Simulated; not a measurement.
# Ti2O3: normal modes, part 2 of 2

The task, for Ti2O3: relax the cell and compute the harmonic modes.

DFT PBEsol, scalar-relativistic, plane waves, PAW.

### 4 Zero of the scan

Input file input.yaml:

```yaml
crystal:
  lattice:
    - [5.0606448829, 0.0, -0.0074576704]
    - [0.0, 2.9532442808, 0.0]
    - [-1.4556619525, 0.0, 7.1689855002]
  atoms:
    - { symbol: Ti, position: [0.1577482644, 0.25, 0.6582101126] }
    - { symbol: Ti, position: [0.2685924554, 0.25, 0.0219658998] }
    - { symbol: Ti, position: [0.7314075446, 0.75, 0.9780341002] }
    - { symbol: Ti, position: [0.8422517356, 0.75, 0.3417898874] }
    - { symbol: O, position: [0.0587897509, 0.75, 0.8445667323] }
    - { symbol: O, position: [0.214567928, 0.75, 0.504166208] }
    - { symbol: O, position: [0.5146906395, 0.25, 0.8298770306] }
    - { symbol: O, position: [0.4853093605, 0.75, 0.1701229694] }
    - { symbol: O, position: [0.785432072, 0.25, 0.495833792] }
    - { symbol: O, position: [0.9412102491, 0.25, 0.1554332677] }
basis:
  ecutwfc: 420
kpoints:
  mp_grid: { grid: [8, 12, 6] }
hamiltonian:
  xc: pbesol
scf:
  occupations: { method: gaussian, width: 0.03 }
output:
  forces: true
  stress: true
  eigenvalues: true
  write_density: true
  write_potential: true
  elf: true
  volumetric_format: npy
```

Run with:

```
$ dft run input.yaml --threads 2 --pin off --max-ram 5120MiB --backend cpu --events-out ev --progress --plain --runs-dir out
```

What it wrote:

```text
Warning: RAYON_NUM_THREADS=2 ignored (pool sized by the plan → 2); use --threads N
Engine: dft, x86_64-unknown-linux-gnu
Pseudopotentials: kind: paw
Pseudopotential: Ti, paw, valence charge 12, recommended cutoff 420 eV (normal), Ti.paw
Pseudopotential: O, paw, valence charge 6, recommended cutoff 420 eV (normal), O.paw
Functional definition: PBEsol
  exchange = pbesol_x
  correlation = pbesol_c
Crystal: 10 atoms, lattice volume = 107.111 Å³
Basis set: ecut = 420 eV, 2067 PW (Γ), exchange–correlation on 72×40×100 points (8 copies of the dense FFT grid, shifted against one another)
Bands: 52, of which v1, the nominal top of the filled ones, is band 42 counted from 1 (41 counted from 0)
Symmetry: 4 space group operations
Space group: P21/m (ITA 11), of the structure as read, at distance tolerance 4.7e-5 Å
k-points: 182 of 576
Non-local potential: Ti, projectors of the file, l = 0: 3, l = 1: 2, l = 2: 3, l = 3: 1
Non-local potential: O, projectors of the file, l = 0: 2, l = 1: 2, l = 2: 1
PAW form: soft (Blöchl's): semilocal exchange-correlation on the pseudo side does not see the compensation charge
PAW frozen core: Ti, regenerated for the run's functional, and the local potential with it (the file was generated under x = pbe(κ = 0.804, μ = 0.2195149727645171), c = pbe(β = 0.06672455060314922))
PAW frozen core: O, regenerated for the run's functional, and the local potential with it (the file was generated under x = pbe(κ = 0.804, μ = 0.2195149727645171), c = pbe(β = 0.06672455060314922))
PAW one-centre angular grid: Ti, 590 points (default); XC on 64 Gauss nodes
PAW one-centre angular grid: O, 110 points (default); XC on 64 Gauss nodes
Initial density: superposition of atomic densities (neutral atoms: chi_scale 0, normalization atom), corrected by the library's trained network
Initial wavefunctions: pseudopotential atomic-orbital guess
Functional: x = pbesol(κ = 0.804, μ = 0.12345679012345678), c = pbesol(β = 0.046)
SCF iter   1: F=—  HF=-13274.423662 eV  |F-HF|=—  |Δ(HF+E_count)|=         —  Δρ=1.98e-2  dr2=3.10e-1  ethr=1.77e-3  ⟨swp⟩=6.0  Hψ=36535  notcnv=0
preconditioner: auto → Resta (q_TF=auto, 2.620 Å⁻¹)  ε∞=7.9  [insulator: Δε(μ)=0.093 eV  Ē_g=9.862 eV  σ=0.030 eV  W_gap=0.97  n_scr=32 (ndim 8)  ℏωp=25.9 eV  f_vac=0.075  D(μ)=0.08/eV (n_scr^D=0)  ε∞_Penn≈7.9]
SCF iter   2: F=—  HF=-13274.351400 eV  |F-HF|=—  |Δ(HF+E_count)|=   7.23e-2  Δρ=7.62e-3  dr2=5.26e-2  ethr=3.69e-4  ⟨swp⟩=2.0  Hψ=16742  notcnv=0  defer=515
SCF iter   3: F=—  HF=-13274.343646 eV  |F-HF|=—  |Δ(HF+E_count)|=   7.75e-3  Δρ=3.81e-3  dr2=2.06e-2  ethr=6.26e-5  ⟨swp⟩=2.6  Hψ=13735  notcnv=0  defer=524
SCF iter   4: F=—  HF=-13274.344928 eV  |F-HF|=—  |Δ(HF+E_count)|=   1.28e-3  Δρ=4.53e-3  dr2=4.45e-2  ethr=2.45e-5  ⟨swp⟩=2.0  Hψ=13242  notcnv=0  defer=524
SCF iter   5: F=—  HF=-13274.341904 eV  |F-HF|=—  |Δ(HF+E_count)|=   3.02e-3  Δρ=9.37e-4  dr2=1.27e-3  ethr=2.45e-5  ⟨swp⟩=2.0  Hψ=12892  notcnv=0  defer=524
SCF iter   6: F=—  HF=-13274.342104 eV  |F-HF|=—  |Δ(HF+E_count)|=   2.00e-4  Δρ=5.33e-4  dr2=4.04e-4  ethr=1.51e-6  ⟨swp⟩=2.0  Hψ=12089  notcnv=0  defer=524
SCF iter   7: F=—  HF=-13274.342142 eV  |F-HF|=—  |Δ(HF+E_count)|=   3.75e-5  Δρ=1.57e-4  dr2=5.92e-5  ethr=4.81e-7  ⟨swp⟩=2.0  Hψ=12673  notcnv=0  defer=524
SCF iter   8: F=—  HF=-13274.342098 eV  |F-HF|=—  |Δ(HF+E_count)|=   4.38e-5  Δρ=6.17e-5  dr2=4.37e-6  ethr=7.04e-8  ⟨swp⟩=2.0  Hψ=13381  notcnv=0  defer=524
SCF iter   9: F=—  HF=-13274.342100 eV  |F-HF|=—  |Δ(HF+E_count)|=   1.98e-6  Δρ=4.37e-5  dr2=2.10e-6  ethr=5.20e-9  ⟨swp⟩=2.0  Hψ=13644  notcnv=0  defer=524
SCF iter  10: F=—  HF=-13274.342100 eV  |F-HF|=—  |Δ(HF+E_count)|=  1.24e-10  Δρ=1.56e-5  dr2=2.61e-7  ethr=2.51e-9  ⟨swp⟩=2.0  Hψ=13592  notcnv=0  defer=524
SCF iter  11: F=-13274.342100 eV  HF=-13274.342100 eV  |F-HF|=1.68e-8  |Δ(HF+E_count)|=   1.15e-7  Δρ=6.13e-6  dr2=4.06e-8  ethr=1.19e-10  ⟨swp⟩=16.9  Hψ=66122  notcnv=0
SCF 1 converged in 11 iterations: F = -13274.342100 eV  dr2 = 4.06e-8
SCF converged after 11 iterations
Free energy (F): -13274.342100 eV
Harris-Foulkes:  -13274.342100 eV  (|F-HF|=1.68e-8)
Internal energy: -13274.342009 eV  (E = F + TS)
E sigma→0 (E₀):  -13274.342055 eV
Entropy (-TS):   -0.000091 eV (-0.009 meV/atom)
Fermi energy:    12.623283 eV
--- Per-component energies (eV) ---
  E_band       = -686.813197
  E_kinetic    = 2149.789023
  E_local      = -6087.254089  (includes V_loc(G=0)·N_el)
  E_nonlocal   = 320.055408
  E_hartree    = 2438.535407
  E_xc         = -829.698097
  E_vxc        = -1054.885369  (∫ρ·V_xc dr)
  E_paw        = -5001.553840  (= ΣΔE_a)
  E_vpaw       = -891.602181  (= ΣTr[D̂ρ^β])
  E_aug_tail   = 0.015061  (compensation charges beyond the density's cutoff)
  E_ewald      = -6265.000147
  E_core_change = 0.769265  (= ΣΔE_core)
  E_smearing   = -0.000091  (= −TS)
  E_closure    = 0.000000  (closes the sum)
  Σ components = -13274.342100   (vs F -13274.342100, Δ=0.00e0)
--- Forces (eV/Å), atoms counted from 1 ---
  atom   1  Ti     0.00007907     0.00000000    -0.00029393
  atom   2  Ti     0.00005582    -0.00000000    -0.00077969
  atom   3  Ti    -0.00005582     0.00000000     0.00077969
  atom   4  Ti    -0.00007907    -0.00000000     0.00029393
  atom   5  O      0.00029560    -0.00000000    -0.00048892
  atom   6  O      0.00005912    -0.00000000    -0.00035799
  atom   7  O     -0.00050125    -0.00000000     0.00129377
  atom   8  O      0.00050125     0.00000000    -0.00129377
  atom   9  O     -0.00005912     0.00000000     0.00035799
  atom  10  O     -0.00029560     0.00000000     0.00048892
  max |Σ_I F_I| component: 0.00e0 eV/Å
--- Stress (GPa, compression-positive) ---
       -0.021530       0.000000       0.000930
        0.000000      -0.009889       0.000000
        0.000929       0.000000       0.006424
  P = ⅓ Tr σ = -0.0083 GPa (-0.083 kbar)
--- Band table (eV; the first three rows and the last of 182) ---
  k-point 0: bands = ["-45.6098", "-45.5613", "-45.1094", "-45.0176", "-22.2303", "-22.0484", "-22.0412", "-21.9925", "-21.9665", "-21.9191", "-21.8885", "-21.4742", "-21.3511", "-21.3370", "-21.2605", "-21.2175", "-8.4961", "-7.6947", "-7.2789", "-7.0330", "-6.9062", "-6.4980", "4.3466", "4.6202", "5.3576", "5.3773", "5.7419", "5.9988", "6.0233", "6.0606", "6.6636", "6.8372", "7.0099", "7.3990", "7.4387", "7.6827", "8.0355", "8.4848", "8.5766", "8.8679", "11.5824", "11.7886", "12.8401", "12.9441", "12.9533", "12.9919", "13.7200", "13.9263", "13.9442", "14.5473", "14.6445", "14.8080"]
  k-point 1: bands = ["-45.6095", "-45.5617", "-45.1093", "-45.0176", "-22.2405", "-22.0754", "-22.0151", "-21.9921", "-21.9415", "-21.9196", "-21.8947", "-21.4740", "-21.3538", "-21.3371", "-21.2789", "-21.2046", "-8.4650", "-7.7055", "-7.3731", "-7.0519", "-6.8208", "-6.4876", "4.3102", "4.5240", "5.2355", "5.7291", "5.7943", "5.9617", "6.0321", "6.0471", "6.6265", "6.8755", "6.9726", "7.3510", "7.4205", "7.7520", "8.0926", "8.3786", "8.5143", "8.8416", "11.5421", "11.8927", "12.8937", "12.9436", "12.9474", "13.0039", "13.7054", "13.7601", "14.0425", "14.5465", "14.6679", "14.8125"]
  k-point 2: bands = ["-45.6089", "-45.5624", "-45.1091", "-45.0177", "-22.2583", "-22.0970", "-21.9914", "-21.9843", "-21.9205", "-21.9116", "-21.8989", "-21.4738", "-21.3626", "-21.3371", "-21.3020", "-21.1902", "-8.3896", "-7.7640", "-7.4782", "-7.0921", "-6.7053", "-6.4691", "4.2467", "4.3599", "5.3503", "5.8455", "5.8888", "5.9220", "6.0608", "6.1241", "6.6832", "6.9317", "6.9755", "7.2460", "7.3984", "7.8327", "7.9141", "8.3520", "8.4060", "8.8067", "11.4976", "12.0507", "12.9148", "12.9353", "13.0463", "13.0692", "13.5277", "13.6580", "14.1113", "14.5442", "14.7184", "14.8111"]
  k-point 181: bands = ["-45.5419", "-45.5419", "-45.0216", "-45.0216", "-22.4631", "-22.4631", "-22.0592", "-22.0592", "-21.9174", "-21.9174", "-21.8826", "-21.8826", "-21.4629", "-21.4629", "-21.1851", "-21.1851", "-7.7001", "-7.7001", "-7.0478", "-7.0478", "-6.5430", "-6.5430", "4.2554", "4.2554", "4.9562", "4.9562", "5.9025", "5.9025", "6.2243", "6.2243", "6.6672", "6.6672", "6.9592", "6.9592", "7.5748", "7.5748", "7.6883", "7.6883", "8.4160", "8.4160", "11.4573", "11.4573", "13.0863", "13.0863", "13.7127", "13.7127", "13.9494", "13.9494", "14.4792", "14.4792", "14.7564", "14.7564"]
```

Wall time 43 s (2 threads of AMD EPYC 7R43 (Zen 3), shared host); peak memory 0.91 GiB.

Density in a lattice plane of the grid's cell (edges 5.06 and 7.32 Å, at 0.250 of the third edge), which holds Ti and O.

Ten even steps from '0' (0.01 e/Å³) to '9' (9.58 e/Å³):
```
0013531000000000
0000000122100000
0000001366200000
0000001464100000
0012100121000000
0378510000000000
1599510000000000
0365200000000000
0011000000013420
0000000000026731
0000000000024410
0000000000001100
0000000000000000
0000000000000000
1000000000000001
4100000000000035
5100000000000157
2001342000000134
0015994000000000
0027983000000000
```
Columns run along the first of these edges and rows up along the second, over one cell in 16 and 20 even steps from the bottom left corner. Atoms in the plane (fractional): Ti at (0.16, 0.66), Ti at (0.27, 0.02), O at (0.51, 0.83), O at (0.79, 0.50), O at (0.94, 0.16).

ELF in the same plane.

Values, 12 rows by 8 columns:
```
0.07 0.18 0.53 0.19 0.78 0.73 0.22 0.10
0.09 0.20 0.26 0.74 0.31 0.81 0.32 0.04
0.04 0.50 0.42 0.55 0.84 0.68 0.06 0.03
0.40 0.17 0.60 0.13 0.37 0.04 0.16 0.21
0.20 0.65 0.35 0.03 0.02 0.39 0.82 0.79
0.24 0.09 0.06 0.03 0.04 0.78 0.53 0.73
0.16 0.05 0.03 0.01 0.06 0.69 0.79 0.69
0.18 0.06 0.01 0.01 0.02 0.16 0.30 0.15
0.81 0.53 0.05 0.05 0.04 0.03 0.14 0.70
0.64 0.61 0.12 0.13 0.06 0.04 0.48 0.67
0.80 0.16 0.61 0.59 0.06 0.09 0.48 0.81
0.16 0.54 0.11 0.61 0.14 0.20 0.14 0.35
```
Columns run along the first of these edges and rows up along the second, over one cell in 8 and 12 even steps from the bottom left corner. Atoms in the plane (fractional): Ti at (0.16, 0.66), Ti at (0.27, 0.02), O at (0.51, 0.83), O at (0.79, 0.50), O at (0.94, 0.16).

Both are smooth fields of the valence electrons: close to the nuclei they are not physical.

The highest ELF values outside the cores: 0.86 beside O, off the lines to its neighbours, 0.6 Å from O; 0.85 in the shell around O, 0.6 Å from O.

Reference values: F = -13274.3421 eV; pressure -0.01 GPa; largest force 0.001 eV/Å; gap on the mesh 0.07 eV.

### 5 Harmonic modes of this cell

input.yaml, as its differences from that of step 4:

```diff
@@ -25,8 +25,8 @@
 output:
-  forces: true
-  stress: true
   eigenvalues: true
-  write_density: true
-  write_potential: true
-  elf: true
-  volumetric_format: npy
+phonons:
+  method: fd
+  supercell: [1, 1, 1]
+  amplitude: 0.02
+  eigenvectors: true
+  dielectric: false
```

Run with:

```
$ dft run input.yaml --threads 2 --pin off --max-ram 5120MiB --backend cpu --events-out ev --progress --plain --runs-dir out
```

What it wrote:

```text
Warning: RAYON_NUM_THREADS=2 ignored (pool sized by the plan → 2); use --threads N
Engine: dft, x86_64-unknown-linux-gnu
Pseudopotentials: kind: paw
Pseudopotential: Ti, paw, valence charge 12, recommended cutoff 420 eV (normal), Ti.paw
Pseudopotential: O, paw, valence charge 6, recommended cutoff 420 eV (normal), O.paw
Functional definition: PBEsol
  exchange = pbesol_x
  correlation = pbesol_c
Crystal: 10 atoms, lattice volume = 107.111 Å³
Basis set: ecut = 420 eV, 2067 PW (Γ), exchange–correlation on 72×40×100 points (8 copies of the dense FFT grid, shifted against one another)
Bands: 52, of which v1, the nominal top of the filled ones, is band 42 counted from 1 (41 counted from 0)
Symmetry: 4 space group operations
k-points: 182 of 576
Non-local potential: Ti, projectors of the file, l = 0: 3, l = 1: 2, l = 2: 3, l = 3: 1
Non-local potential: O, projectors of the file, l = 0: 2, l = 1: 2, l = 2: 1
PAW form: soft (Blöchl's): semilocal exchange-correlation on the pseudo side does not see the compensation charge
PAW frozen core: Ti, regenerated for the run's functional, and the local potential with it (the file was generated under x = pbe(κ = 0.804, μ = 0.2195149727645171), c = pbe(β = 0.06672455060314922))
PAW frozen core: O, regenerated for the run's functional, and the local potential with it (the file was generated under x = pbe(κ = 0.804, μ = 0.2195149727645171), c = pbe(β = 0.06672455060314922))
PAW one-centre angular grid: Ti, 590 points (default); XC on 64 Gauss nodes
PAW one-centre angular grid: O, 110 points (default); XC on 64 Gauss nodes
Initial density: superposition of atomic densities (neutral atoms: chi_scale 0, normalization atom), corrected by the library's trained network
Initial wavefunctions: pseudopotential atomic-orbital guess
Functional: x = pbesol(κ = 0.804, μ = 0.12345679012345678), c = pbesol(β = 0.046)
SCF iter   1: F=—  HF=-13274.423662 eV  |F-HF|=—  |Δ(HF+E_count)|=         —  Δρ=1.98e-2  dr2=3.10e-1  ethr=1.77e-3  ⟨swp⟩=6.0  Hψ=36535  notcnv=0
preconditioner: auto → Resta (q_TF=auto, 2.620 Å⁻¹)  ε∞=7.9  [insulator: Δε(μ)=0.093 eV  Ē_g=9.862 eV  σ=0.030 eV  W_gap=0.97  n_scr=32 (ndim 8)  ℏωp=25.9 eV  f_vac=0.075  D(μ)=0.08/eV (n_scr^D=0)  ε∞_Penn≈7.9]
SCF iter   2: F=—  HF=-13274.351400 eV  |F-HF|=—  |Δ(HF+E_count)|=   7.23e-2  Δρ=7.62e-3  dr2=5.26e-2  ethr=3.69e-4  ⟨swp⟩=2.0  Hψ=16742  notcnv=0  defer=515
SCF iter   3: F=—  HF=-13274.343646 eV  |F-HF|=—  |Δ(HF+E_count)|=   7.75e-3  Δρ=3.81e-3  dr2=2.06e-2  ethr=6.26e-5  ⟨swp⟩=2.6  Hψ=13735  notcnv=0  defer=524
SCF iter   4: F=—  HF=-13274.344928 eV  |F-HF|=—  |Δ(HF+E_count)|=   1.28e-3  Δρ=4.53e-3  dr2=4.45e-2  ethr=2.45e-5  ⟨swp⟩=2.0  Hψ=13242  notcnv=0  defer=524
SCF iter   5: F=—  HF=-13274.341904 eV  |F-HF|=—  |Δ(HF+E_count)|=   3.02e-3  Δρ=9.37e-4  dr2=1.27e-3  ethr=2.45e-5  ⟨swp⟩=2.0  Hψ=12892  notcnv=0  defer=524
SCF iter   6: F=—  HF=-13274.342104 eV  |F-HF|=—  |Δ(HF+E_count)|=   2.00e-4  Δρ=5.33e-4  dr2=4.04e-4  ethr=1.51e-6  ⟨swp⟩=2.0  Hψ=12089  notcnv=0  defer=524
SCF iter   7: F=—  HF=-13274.342142 eV  |F-HF|=—  |Δ(HF+E_count)|=   3.75e-5  Δρ=1.57e-4  dr2=5.92e-5  ethr=4.81e-7  ⟨swp⟩=2.0  Hψ=12673  notcnv=0  defer=524
SCF iter   8: F=—  HF=-13274.342099 eV  |F-HF|=—  |Δ(HF+E_count)|=   4.31e-5  Δρ=6.17e-5  dr2=4.38e-6  ethr=7.04e-8  ⟨swp⟩=2.0  Hψ=12877  notcnv=0  defer=524
SCF iter   9: F=—  HF=-13274.342100 eV  |F-HF|=—  |Δ(HF+E_count)|=   1.36e-6  Δρ=4.36e-5  dr2=2.09e-6  ethr=5.21e-9  ⟨swp⟩=2.0  Hψ=14159  notcnv=0  defer=524
SCF iter  10: F=—  HF=-13274.342100 eV  |F-HF|=—  |Δ(HF+E_count)|=  4.37e-10  Δρ=1.56e-5  dr2=2.59e-7  ethr=2.49e-9  ⟨swp⟩=2.0  Hψ=13577  notcnv=0  defer=524
[... 5 lines left out ...]
SCF 1 converged in 15 iterations: F = -13274.342100 eV  dr2 = 2.04e-10
Symmetry: 2 space group operations
k-points: 182 of 576 (time reversal used)
Initial density: handed on by an earlier stage of this run
Initial wavefunctions: those handed on with the density
[... 2 lines left out ...]
preconditioner: auto → Resta (q_TF=auto, 2.620 Å⁻¹)  ε∞=7.8  [insulator: Δε(μ)=0.065 eV  Ē_g=9.948 eV  σ=0.030 eV  W_gap=0.87  n_scr=32 (ndim 8)  ℏωp=25.9 eV  f_vac=0.070  D(μ)=0.26/eV (n_scr^D=0)  ε∞_Penn≈7.8]
[... 12 lines left out ...]
SCF 2 converged in 13 iterations: F = -13274.340058 eV  dr2 = 6.79e-11
[... 2 lines left out ...]
preconditioner: auto → Resta (q_TF=auto, 2.620 Å⁻¹)  ε∞=7.8  [insulator: Δε(μ)=0.077 eV  Ē_g=9.944 eV  σ=0.030 eV  W_gap=0.93  n_scr=32 (ndim 8)  ℏωp=25.9 eV  f_vac=0.069  D(μ)=0.17/eV (n_scr^D=0)  ε∞_Penn≈7.8]
[... 8 lines left out ...]
SCF 3 converged in 9 iterations: F = -13274.340000 eV  dr2 = 4.32e-11
Symmetry: 1 space group operations
k-points: 292 of 576 (time reversal used)
[... 2 lines left out ...]
preconditioner: auto → Resta (q_TF=auto, 2.620 Å⁻¹)  ε∞=7.8  [insulator: Δε(μ)=0.078 eV  Ē_g=9.947 eV  σ=0.030 eV  W_gap=0.93  n_scr=32 (ndim 8)  ℏωp=25.9 eV  f_vac=0.069  D(μ)=0.16/eV (n_scr^D=0)  ε∞_Penn≈7.8]
[... 13 lines left out ...]
SCF 4 converged in 14 iterations: F = -13274.339884 eV  dr2 = 6.65e-11
[... 2 lines left out ...]
preconditioner: auto → Resta (q_TF=auto, 2.620 Å⁻¹)  ε∞=7.8  [insulator: Δε(μ)=0.063 eV  Ē_g=9.942 eV  σ=0.030 eV  W_gap=0.86  n_scr=32 (ndim 8)  ℏωp=25.9 eV  f_vac=0.069  D(μ)=0.27/eV (n_scr^D=0)  ε∞_Penn≈7.8]
[... 8 lines left out ...]
SCF 5 converged in 9 iterations: F = -13274.339913 eV  dr2 = 7.75e-11
[... 13 lines left out ...]
SCF iter  13: F=—  HF=-13274.339418 eV  |F-HF|=—  |Δ(HF+E_count)|=  1.47e-10  Δρ=5.70e-7  dr2=3.46e-10  ethr=2.85e-12  ⟨swp⟩=2.0  Hψ=9467  notcnv=0  defer=383
SCF iter  14: F=-13274.339418 eV  HF=-13274.339418 eV  |F-HF|=7.28e-12  |Δ(HF+E_count)|=  5.28e-11  Δρ=2.42e-7  dr2=7.75e-11  ethr=1.00e-12  ⟨swp⟩=5.0  Hψ=30786  notcnv=0
SCF 6 converged in 14 iterations: F = -13274.339418 eV  dr2 = 7.75e-11
iter 1 solved again at ethr=3.38e-8 eV; its pass at ethr=3.10e-3 eV (dr2=2.84e-5 eV) is discarded
SCF iter   1: F=—  HF=-13274.339473 eV  |F-HF|=—  |Δ(HF+E_count)|=         —  Δρ=1.96e-4  dr2=2.46e-5  ethr=3.38e-8  ⟨swp⟩=2.9  Hψ=34563  notcnv=0  defer=448
preconditioner: auto → Resta (q_TF=auto, 2.620 Å⁻¹)  ε∞=7.8  [insulator: Δε(μ)=0.065 eV  Ē_g=9.943 eV  σ=0.030 eV  W_gap=0.87  n_scr=32 (ndim 8)  ℏωp=25.9 eV  f_vac=0.069  D(μ)=0.26/eV (n_scr^D=0)  ε∞_Penn≈7.8]
SCF iter   2: F=—  HF=-13274.339407 eV  |F-HF|=—  |Δ(HF+E_count)|=   6.67e-5  Δρ=1.45e-4  dr2=3.29e-5  ethr=2.93e-8  ⟨swp⟩=2.0  Hψ=11973  notcnv=0  defer=448
SCF iter   3: F=—  HF=-13274.339403 eV  |F-HF|=—  |Δ(HF+E_count)|=   3.91e-6  Δρ=8.17e-5  dr2=6.23e-6  ethr=2.93e-8  ⟨swp⟩=2.0  Hψ=11705  notcnv=0  defer=448
SCF iter   4: F=—  HF=-13274.339403 eV  |F-HF|=—  |Δ(HF+E_count)|=   1.42e-7  Δρ=4.60e-5  dr2=3.09e-6  ethr=7.42e-9  ⟨swp⟩=2.0  Hψ=11695  notcnv=0  defer=448
SCF iter   5: F=—  HF=-13274.339403 eV  |F-HF|=—  |Δ(HF+E_count)|=   1.91e-7  Δρ=8.92e-6  dr2=3.72e-8  ethr=3.68e-9  ⟨swp⟩=1.9  Hψ=9671  notcnv=0  defer=448
SCF iter   6: F=—  HF=-13274.339403 eV  |F-HF|=—  |Δ(HF+E_count)|=   3.67e-9  Δρ=3.32e-6  dr2=1.08e-8  ethr=4.42e-11  ⟨swp⟩=2.3  Hψ=12463  notcnv=0  defer=448
SCF iter   7: F=—  HF=-13274.339403 eV  |F-HF|=—  |Δ(HF+E_count)|=   3.18e-9  Δρ=3.60e-6  dr2=2.38e-8  ethr=1.29e-11  ⟨swp⟩=2.2  Hψ=13869  notcnv=0  defer=448
Step cancelled. What follows is not a result of the run: it is the report of the last solve that finished, which converged after 14 SCF iterations.
Free energy (F): -13274.339418 eV
Harris-Foulkes:  -13274.339418 eV  (|F-HF|=7.28e-12)
Internal energy: -13274.339347 eV  (E = F + TS)
E sigma→0 (E₀):  -13274.339383 eV
Entropy (-TS):   -0.000071 eV (-0.007 meV/atom)
Fermi energy:    12.629607 eV
--- Per-component energies (eV) ---
  E_band       = -686.581747
  E_kinetic    = 2149.856181
  E_local      = -6084.394465  (includes V_loc(G=0)·N_el)
  E_nonlocal   = 320.080446
  E_hartree    = 2437.194667
  E_xc         = -829.700276
  E_vxc        = -1054.887994  (∫ρ·V_xc dr)
  E_paw        = -5001.580965  (= ΣΔE_a)
  E_vpaw       = -891.640306  (= ΣTr[D̂ρ^β])
  E_aug_tail   = 0.015055  (compensation charges beyond the density's cutoff)
  E_ewald      = -6266.579256
  E_core_change = 0.769265  (= ΣΔE_core)
  E_smearing   = -0.000071  (= −TS)
  E_closure    = -0.000000  (closes the sum)
  Σ components = -13274.339418   (vs F -13274.339418, Δ=0.00e0)
--- Forces (eV/Å), atoms counted from 1 ---
  atom   1  Ti    -0.26801215     0.00000000    -0.00085721
  atom   2  Ti    -0.01011908    -0.00000000     0.00134006
  atom   3  Ti     0.02992954    -0.00000000     0.02626350
  atom   4  Ti    -0.05998385    -0.00000000     0.05280540
  atom   5  O      0.04199790    -0.00000000    -0.01923391
  atom   6  O      0.09014371     0.00000000    -0.04431717
  atom   7  O      0.08108677    -0.00000000    -0.00286226
  atom   8  O     -0.00143724     0.00000000     0.00909454
  atom   9  O      0.09067015     0.00000000    -0.02327626
  atom  10  O      0.00571712     0.00000000     0.00104738
  max |Σ_I F_I| component: 7.13e-6 eV/Å
End of that report.
Error: SIGTERM received: cancelled by the caller after 7 completed SCF iterations
```

It took 6.9 min on 2 threads of AMD EPYC 7R43 (Zen 3), shared host.

It was stopped at the time limit.

### 6 Results

The summary covers parts 1 to 2. Changes of volume or cell count from the first structure of part 1.

| quantity | value |
| --- | --- |
| relaxed cell | a = 5.061 Å, b = 2.953 Å, c = 7.315 Å, α = 90.00°, β = 101.56°, γ = 90.00° |
| space group (0.01 Å) | P2_1/m (No. 11) |
| volume | 10.71 Å³/atom |
| formation energy (elements from runs with the same settings, not shown) | -2.91 eV/atom |
| zone-centre modes of this cell by finite displacements | timeout |

In words: The cell shrank by 2.7 % in volume on relaxing. The shape changed too: the edges of the input's cell moved by -1.8, -2.0, +1.2 %. This part did not finish, so it gives no result.
